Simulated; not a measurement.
# CsTl3Au3: what a guessed cell relaxes into

The task: take a trial cell of CsTl3Au3 to zero force and stress.

Method: DFT PBE, scalar-relativistic, plane waves, PAW.

**1. The structure to begin with**

It takes space group Pm-3m (No. 221, cubic). The conventional cell has a = 6.044 Å, b = 6.044 Å, c = 6.044 Å, α = 90.00°, β = 90.00°, γ = 90.00°. Around Cs (site symmetry m-3m) lie 6 Tl at 3.02 Å. Around Tl (site symmetry 4/mmm) lie 2 Cs at 3.02 Å and 4 Au at 3.02 Å. Au (site symmetry 4/mmm) has 4 Tl at 3.02 Å as nearest neighbours.

As a file:

```xyz
7
Lattice="6.0438 0.0000 0.0000 0.0000 6.0438 0.0000 0.0000 0.0000 6.0438" Properties=species:S:1:pos:R:3 pbc="T T T"
Cs    3.0219    3.0219    3.0219
Tl    0.0000    3.0219    3.0219
Tl    3.0219    3.0219    0.0000
Tl    3.0219    0.0000    3.0219
Au    0.0000    3.0219    0.0000
Au    3.0219    0.0000    0.0000
Au    0.0000    0.0000    3.0219
```

A structure generator made this guess: species swapped into a database cell of Ce3GaBr3 (Pm-3m, No. 221), with Tl on the Ce sites, Cs on the Ga sites and Au on the Br sites. Its size is a rough estimate.

**2. Probe: one point on a coarse mesh**

File input.yaml:

```yaml
crystal:
  lattice:
    - [6.04376093, 0.0, 0.0]
    - [0.0, 6.04376093, 0.0]
    - [0.0, 0.0, 6.04376093]
  atoms:
    - { symbol: Cs, position: [0.5, 0.5, 0.5] }
    - { symbol: Tl, position: [0.0, 0.5, 0.5] }
    - { symbol: Tl, position: [0.5, 0.5, 0.0] }
    - { symbol: Tl, position: [0.5, 0.0, 0.5] }
    - { symbol: Au, position: [0.0, 0.5, 0.0] }
    - { symbol: Au, position: [0.5, 0.0, 0.0] }
    - { symbol: Au, position: [0.0, 0.0, 0.5] }
basis:
  ecutwfc: 420
kpoints:
  mp_grid: { grid: [4, 4, 4] }
hamiltonian:
  xc: pbe
scf:
  occupations: { method: gaussian, width: 0.1 }
  lower_state_search: "off"
output:
  forces: true
  stress: true
  eigenvalues: true
```

Run with:

```
> dft run input.yaml --threads 1 --pin off --max-ram 2048MiB --backend cpu --events-out ev --progress --plain --runs-dir out
```

Standard output, shortened:

```text
[...]
SCF converged after 7 iterations
Free energy (F): -79447.453874 eV
[...]
E sigma→0 (E₀):  -79447.449464 eV
Entropy (-TS):   -0.008820 eV (-1.260 meV/atom)
Fermi energy:    9.214664 eV
[...]
--- Forces (eV/Å), atoms counted from 1 ---
  atom   1  Cs     0.00000000     0.00000000     0.00000000
  atom   2  Tl     0.00000000     0.00000000    -0.00000000
  atom   3  Tl    -0.00000000    -0.00000000    -0.00000000
  atom   4  Tl    -0.00000000    -0.00000000     0.00000000
  atom   5  Au     0.00000000    -0.00000000     0.00000000
  atom   6  Au     0.00000000    -0.00000000     0.00000000
  atom   7  Au     0.00000000     0.00000000     0.00000000
[...]
--- Stress (GPa, compression-positive) ---
        2.974531       0.000000       0.000000
        0.000000       2.974531       0.000000
        0.000000       0.000000       2.974531
  P = ⅓ Tr σ = 2.9745 GPa (29.745 kbar)
--- Band table (eV; the first three rows and the last of 10) ---
[...]
```

Run time: 15 s. Hardware: 1 thread of Arm Neoverse N1, shared host; peak memory 0.51 GiB.

From the probe: pressure 3.0 GPa, largest force 0.00 eV/Å, gap on this mesh none (metal). The relaxation goes to the converged mesh at once.

(Part 1 of 3 ends here.)
